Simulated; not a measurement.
**SiBr− (triplet): PBE, r2SCAN, PBE0, B3LYP, r2SCANh, wB97M-V over vertical spin and charge gaps, aug-cc-pVDZ**

Aim: run SiBr− (triplet) with these functionals over vertical spin and charge gaps, and hold them against the top wave-function level at the same points.

The runs use an electronic-structure code, Gaussian basis; aug-cc-pVDZ, all electrons in the functionals.

Plan: PBE, r2SCAN, PBE0, B3LYP, r2SCANh, wB97M-V, at charge -1, triplet; charge -1, singlet; charge -1, quintet; charge 0, doublet; charge 0, quartet (not every functional at every point).

22 further runs of the same task are left out: 2 for a known fault of the program, 8 that didn't finish, 12 set aside as unsound or not needed.

### Step 1. What is computed

The geometry is a PBE0/def2-TZVPD stationary point (not a proven minimum). No spin-orbit coupling is included. The filled d shell of Br may be among the frozen orbitals whatever the setting's name suggests; the logs give the count.

2 atoms, charge -1, spin multiplicity 3.

Atoms are counted from 1 here; the program's logs count them from 0.

Bond lengths: Si1–Br2 2.426 Å.

No dispersion term is added; wB97M-V holds VV10 nonlocal correlation. B3LYP takes the VWN-RPA correlation.

The geometry shown and the zero of energy belong to the point charge -1, triplet. The yardstick, UCCSDT(Q), and other wave-function levels (R restricted, U unrestricted, valence and pair active spaces) come from earlier runs.

### Step 2. PBE, charge -1, triplet

in.yaml

```yaml
crystal:
  periodic: [false, false, false]
  atoms:
    - {symbol: Si, position_ang: [0.000000, 0.000000, 0.000000]}
    - {symbol: Br, position_ang: [0.000000, 0.000000, 2.426100]}
basis:
  gaussian: {orbitals: aug-cc-pVDZ}
total_charge: -1
magnetization: {spin_polarized: true, initial_magnetization: 2}
hamiltonian: {xc: {name: PBE}}
output: {orbitals: {seedname: orbitals}}
```

Run with:

```
$ dft run in.yaml --threads 1 --pin off --events-out ev --progress --plain --max-ram 2393MiB
```

What it wrote, cut to the lines that bear on the results:

```text
Functional definition: PBE
  name "PBE"
  cite "Perdew, Burke & Ernzerhof, Phys. Rev. Lett. 77, 3865 (1996) doi:10.1103/PhysRevLett.77.3865"
  parent pbe
[...]
766 factors; their error is unknown
[...]
mean field -77909.37850166 eV, -2863.1168510624 hartree, gradient 1.5e-5 eV, S^2 2.005455; 3 other end points of the search recorded, 0 dependent functions left out
reference -77909.37853905 eV, -2863.1168524367 hartree; 26, 24 occupied and 37, 39 virtual orbitals, 766 factors
Total energy: -77909.37853905 eV, -2863.1168524367 hartree
```

Run time: 3.4 s. Hardware: 1 thread of Arm Neoverse V1, shared host.

From the report: ⟨S²⟩ of the determinant 2.005 (pure triplet: 2.00).

### Step 3. PBE, charge -1, singlet

Edit in.yaml of step 2 so:

```diff
@@ -8,3 +8,3 @@
 total_charge: -1
-magnetization: {spin_polarized: true, initial_magnetization: 2}
+magnetization: {spin_polarized: true, initial_magnetization: 0}
 hamiltonian: {xc: {name: PBE}}
```

The command is unchanged.

What it wrote, cut to the lines that bear on the results:

```text
Functional definition: PBE
  name "PBE"
  cite "Perdew, Burke & Ernzerhof, Phys. Rev. Lett. 77, 3865 (1996) doi:10.1103/PhysRevLett.77.3865"
  parent pbe
[...]
766 factors; their error is unknown
[...]
mean field -77909.14691343 eV, -2863.1083403519 hartree, gradient 1.3e-5 eV, S^2 1.009656; 8 other end points of the search recorded, 0 dependent functions left out
reference -77909.14694806 eV, -2863.1083416249 hartree; 25, 25 occupied and 38, 38 virtual orbitals, 766 factors
Total energy: -77909.14694806 eV, -2863.1083416249 hartree
```

Wall time 14 s (1 thread of Arm Neoverse V1, shared host).

From the report: ⟨S²⟩ of the determinant 1.010 (pure singlet: 0.00). The determinant is far from a pure spin state, so its energy mixes those of several spin states (harmless only where they are near-degenerate, as at dissociation).

From charge -1, triplet: +0.232 eV.

### Step 4. PBE, charge -1, quintet

Edit in.yaml of step 3 so:

```diff
@@ -8,3 +8,3 @@
 total_charge: -1
-magnetization: {spin_polarized: true, initial_magnetization: 0}
+magnetization: {spin_polarized: true, initial_magnetization: 4}
 hamiltonian: {xc: {name: PBE}}
```

Launched as before.

What it wrote, cut to the lines that bear on the results:

```text
Functional definition: PBE
  name "PBE"
  cite "Perdew, Burke & Ernzerhof, Phys. Rev. Lett. 77, 3865 (1996) doi:10.1103/PhysRevLett.77.3865"
  parent pbe
[...]
766 factors; their error is unknown
[...]
mean field -77905.22206030 eV, -2862.9641046598 hartree, gradient 6.9e-6 eV, S^2 6.001895; 8 other end points of the search recorded, 0 dependent functions left out
reference -77905.22209332 eV, -2862.9641058733 hartree; 27, 23 occupied and 36, 40 virtual orbitals, 766 factors
Total energy: -77905.22209332 eV, -2862.9641058733 hartree
```

It took 13 s on 1 thread of Arm Neoverse V1, shared host.

From the report: ⟨S²⟩ of the determinant 6.002 (pure quintet: 6.00).

From charge -1, triplet: +4.156 eV.

### Step 5. PBE, charge 0, doublet

Edit in.yaml of step 4 so:

```diff
@@ -7,4 +7,3 @@
   gaussian: {orbitals: aug-cc-pVDZ}
-total_charge: -1
-magnetization: {spin_polarized: true, initial_magnetization: 4}
+magnetization: {spin_polarized: true, initial_magnetization: 1}
 hamiltonian: {xc: {name: PBE}}
```

Same command.

What it wrote, cut to the lines that bear on the results:

```text
Functional definition: PBE
  name "PBE"
  cite "Perdew, Burke & Ernzerhof, Phys. Rev. Lett. 77, 3865 (1996) doi:10.1103/PhysRevLett.77.3865"
  parent pbe
[...]
766 factors; their error is unknown
[...]
mean field -77907.78239707 eV, -2863.0581953007 hartree, gradient 1.1e-5 eV, S^2 0.754940; 3 other end points of the search recorded, 0 dependent functions left out
reference -77907.78245025 eV, -2863.0581972552 hartree; 25, 24 occupied and 38, 39 virtual orbitals, 766 factors
Total energy: -77907.78245025 eV, -2863.0581972552 hartree
```

It took 2.9 s on 1 thread of Arm Neoverse V1, shared host.

From the report: ⟨S²⟩ of the determinant 0.755 (pure doublet: 0.75).

From charge -1, triplet: +1.596 eV.

### Step 6. PBE, charge 0, quartet

Edit in.yaml of step 5 so:

```diff
@@ -7,3 +7,3 @@
   gaussian: {orbitals: aug-cc-pVDZ}
-magnetization: {spin_polarized: true, initial_magnetization: 1}
+magnetization: {spin_polarized: true, initial_magnetization: 3}
 hamiltonian: {xc: {name: PBE}}
```

Launched as before.

What it wrote, cut to the lines that bear on the results:

```text
Functional definition: PBE
  name "PBE"
  cite "Perdew, Burke & Ernzerhof, Phys. Rev. Lett. 77, 3865 (1996) doi:10.1103/PhysRevLett.77.3865"
  parent pbe
[...]
766 factors; their error is unknown
[...]
mean field -77904.94762189 eV, -2862.9540192343 hartree, gradient 1.0e-5 eV, S^2 3.752040; 7 other end points of the search recorded, 0 dependent functions left out
reference -77904.94768138 eV, -2862.9540214207 hartree; 26, 23 occupied and 37, 40 virtual orbitals, 766 factors
Total energy: -77904.94768138 eV, -2862.9540214207 hartree
```

It took 7.5 s on 1 thread of Arm Neoverse V1, shared host.

From the report: ⟨S²⟩ of the determinant 3.752 (pure quartet: 3.75).

From charge -1, triplet: +4.431 eV.

### Step 7. r2SCAN, charge -1, triplet

in.yaml

```yaml
crystal:
  periodic: [false, false, false]
  atoms:
    - {symbol: Si, position_ang: [0.000000, 0.000000, 0.000000]}
    - {symbol: Br, position_ang: [0.000000, 0.000000, 2.426100]}
basis:
  gaussian: {orbitals: aug-cc-pVDZ}
total_charge: -1
magnetization: {spin_polarized: true, initial_magnetization: 2}
hamiltonian: {xc: {name: r2SCAN}}
```

Same command.

What it wrote, cut to the lines that bear on the results:

```text
Functional definition: r2SCAN
  name "r2SCAN"
  cite "Furness, Kaplan, Ning, Perdew & Sun, J. Phys. Chem. Lett. 11, 8208 (2020) doi:10.1021/acs.jpclett.0c02405"
  cite "Furness, Kaplan, Ning, Perdew & Sun, J. Phys. Chem. Lett. 11, 9248 (2020) doi:10.1021/acs.jpclett.0c03077"
  parent r2scan
[...]
766 factors; their error is unknown
[...]
mean field -77922.75033374 eV, -2863.6082568278 hartree, gradient 2.5e-5 eV, S^2 2.013984; 0 other end points of the search recorded, 0 dependent functions left out
reference -77922.75037364 eV, -2863.6082582939 hartree; 26, 24 occupied and 37, 39 virtual orbitals, 766 factors
Total energy: -77922.75037364 eV, -2863.6082582939 hartree
```

Wall time 6 s (1 thread of Arm Neoverse V1, shared host).

From the report: ⟨S²⟩ of the determinant 2.014 (pure triplet: 2.00).

### Step 8. r2SCAN, charge -1, singlet

Edit in.yaml of step 7 so:

```diff
@@ -8,3 +8,4 @@
 total_charge: -1
-magnetization: {spin_polarized: true, initial_magnetization: 2}
+magnetization: {spin_polarized: true, initial_magnetization: 0}
 hamiltonian: {xc: {name: r2SCAN}}
+output: {forces: true}
```

Same command.

What it wrote, cut to the lines that bear on the results:

```text
Functional definition: r2SCAN
  name "r2SCAN"
  cite "Furness, Kaplan, Ning, Perdew & Sun, J. Phys. Chem. Lett. 11, 8208 (2020) doi:10.1021/acs.jpclett.0c02405"
  cite "Furness, Kaplan, Ning, Perdew & Sun, J. Phys. Chem. Lett. 11, 9248 (2020) doi:10.1021/acs.jpclett.0c03077"
  parent r2scan
[...]
766 factors; their error is unknown
[...]
mean field -77922.53350997 eV, -2863.6002887010 hartree, gradient 1.7e-5 eV, S^2 1.021347; 8 other end points of the search recorded, 0 dependent functions left out
[...]
reference -77922.53355746 eV, -2863.6002904463 hartree; 25, 25 occupied and 38, 38 virtual orbitals, 766 factors
Total energy: -77922.53355746 eV, -2863.6002904463 hartree
Atom 0 at     0.000000     0.000000     0.000000 Å, force    -0.000000     0.000000    -0.136333 eV/Å
Atom 1 at     0.000000     0.000000     2.426100 Å, force    -0.000000    -0.000000     0.136333 eV/Å
Dipole moment:     0.000000     0.000000     0.920817 e Å
```

It took 31 s on 1 thread of Arm Neoverse V1, shared host.

From the report: ⟨S²⟩ of the determinant 1.021 (pure singlet: 0.00). The determinant is far from a pure spin state, so its energy mixes those of several spin states (harmless only where they are near-degenerate, as at dissociation).

From charge -1, triplet: +0.217 eV.

### Step 9. r2SCAN, charge -1, quintet

Edit in.yaml of step 8 so:

```diff
@@ -8,4 +8,3 @@
 total_charge: -1
-magnetization: {spin_polarized: true, initial_magnetization: 0}
+magnetization: {spin_polarized: true, initial_magnetization: 4}
 hamiltonian: {xc: {name: r2SCAN}}
-output: {forces: true}
```

Launched as before.

What it wrote, cut to the lines that bear on the results:

```text
Functional definition: r2SCAN
  name "r2SCAN"
  cite "Furness, Kaplan, Ning, Perdew & Sun, J. Phys. Chem. Lett. 11, 8208 (2020) doi:10.1021/acs.jpclett.0c02405"
  cite "Furness, Kaplan, Ning, Perdew & Sun, J. Phys. Chem. Lett. 11, 9248 (2020) doi:10.1021/acs.jpclett.0c03077"
  parent r2scan
[...]
766 factors; their error is unknown
[...]
mean field -77918.69263412 eV, -2863.4591391170 hartree, gradient 5.4e-5 eV, S^2 6.004773; 3 other end points of the search recorded, 0 dependent functions left out
reference -77918.69266765 eV, -2863.4591403495 hartree; 27, 23 occupied and 36, 40 virtual orbitals, 766 factors
Total energy: -77918.69266765 eV, -2863.4591403495 hartree
```

Wall time 13 s (1 thread of Arm Neoverse V1, shared host).

From the report: ⟨S²⟩ of the determinant 6.005 (pure quintet: 6.00).

From charge -1, triplet: +4.058 eV.

### Step 10. r2SCAN, charge 0, doublet

Edit in.yaml of step 9 so:

```diff
@@ -7,4 +7,4 @@
   gaussian: {orbitals: aug-cc-pVDZ}
-total_charge: -1
-magnetization: {spin_polarized: true, initial_magnetization: 4}
+magnetization: {spin_polarized: true, initial_magnetization: 1}
 hamiltonian: {xc: {name: r2SCAN}}
+output: {forces: true}
```

The command is unchanged.

What it wrote, cut to the lines that bear on the results:

```text
Functional definition: r2SCAN
  name "r2SCAN"
  cite "Furness, Kaplan, Ning, Perdew & Sun, J. Phys. Chem. Lett. 11, 8208 (2020) doi:10.1021/acs.jpclett.0c02405"
  cite "Furness, Kaplan, Ning, Perdew & Sun, J. Phys. Chem. Lett. 11, 9248 (2020) doi:10.1021/acs.jpclett.0c03077"
  parent r2scan
[...]
766 factors; their error is unknown
[...]
mean field -77921.01995357 eV, -2863.5446665293 hartree, gradient 3.9e-5 eV, S^2 0.759086; 3 other end points of the search recorded, 0 dependent functions left out
[...]
reference -77921.01997950 eV, -2863.5446674822 hartree; 25, 24 occupied and 38, 39 virtual orbitals, 766 factors
Total energy: -77921.01997950 eV, -2863.5446674822 hartree
Atom 0 at     0.000000     0.000000     0.000000 Å, force    -0.000000     0.000000     1.472676 eV/Å
Atom 1 at     0.000000     0.000000     2.426100 Å, force    -0.000000    -0.000000    -1.472676 eV/Å
Dipole moment:     0.000000     0.000000    -0.359766 e Å
```

Run time: 8 s. Hardware: 1 thread of Arm Neoverse V1, shared host.

From the report: ⟨S²⟩ of the determinant 0.759 (pure doublet: 0.75).

From charge -1, triplet: +1.730 eV.

### Step 11. r2SCAN, charge 0, quartet

Edit in.yaml of step 10 so:

```diff
@@ -7,4 +7,3 @@
   gaussian: {orbitals: aug-cc-pVDZ}
-magnetization: {spin_polarized: true, initial_magnetization: 1}
+magnetization: {spin_polarized: true, initial_magnetization: 3}
 hamiltonian: {xc: {name: r2SCAN}}
-output: {forces: true}
```

The command is unchanged.

What it wrote, cut to the lines that bear on the results:

```text
Functional definition: r2SCAN
  name "r2SCAN"
  cite "Furness, Kaplan, Ning, Perdew & Sun, J. Phys. Chem. Lett. 11, 8208 (2020) doi:10.1021/acs.jpclett.0c02405"
  cite "Furness, Kaplan, Ning, Perdew & Sun, J. Phys. Chem. Lett. 11, 9248 (2020) doi:10.1021/acs.jpclett.0c03077"
  parent r2scan
[...]
766 factors; their error is unknown
[...]
mean field -77918.42647926 eV, -2863.4493581065 hartree, gradient 5.4e-5 eV, S^2 3.754712; 5 other end points of the search recorded, 0 dependent functions left out
reference -77918.42650507 eV, -2863.4493590550 hartree; 26, 23 occupied and 37, 40 virtual orbitals, 766 factors
Total energy: -77918.42650507 eV, -2863.4493590550 hartree
```

Run time: 13 s. Hardware: 1 thread of Arm Neoverse V1, shared host.

From the report: ⟨S²⟩ of the determinant 3.755 (pure quartet: 3.75).

From charge -1, triplet: +4.324 eV.

### Step 12. PBE0, charge -1, triplet

in.yaml

```yaml
crystal:
  periodic: [false, false, false]
  atoms:
    - {symbol: Si, position_ang: [0.000000, 0.000000, 0.000000]}
    - {symbol: Br, position_ang: [0.000000, 0.000000, 2.426100]}
basis:
  gaussian: {orbitals: aug-cc-pVDZ}
total_charge: -1
magnetization: {spin_polarized: true, initial_magnetization: 2}
hamiltonian: {xc: {name: PBE0}}
output: {orbitals: {seedname: orbitals}}
```

The command is unchanged.

What it wrote, cut to the lines that bear on the results:

```text
Functional definition: PBE0
  name "PBE0"
  cite "Adamo & Barone, J. Chem. Phys. 110, 6158 (1999) doi:10.1063/1.478522"
  cite "Perdew, Burke & Ernzerhof, Phys. Rev. Lett. 77, 3865 (1996) doi:10.1103/PhysRevLett.77.3865"
  parent pbe
[...]
673 factors; integrals over basis functions are off by at most 7.2e-4 eV
[...]
mean field -77912.51632155 eV, -2863.2321638165 hartree, gradient 1.4e-5 eV, S^2 2.008196; 0 other end points of the search recorded, 0 dependent functions left out
reference -77912.51635128 eV, -2863.2321649090 hartree; 26, 24 occupied and 37, 39 virtual orbitals, 673 factors
Total energy: -77912.51635128 eV, -2863.2321649090 hartree
```

It took 2.9 s on 1 thread of Arm Neoverse V1, shared host.

From the report: ⟨S²⟩ of the determinant 2.008 (pure triplet: 2.00).

(Continued in part 2 of 3.)
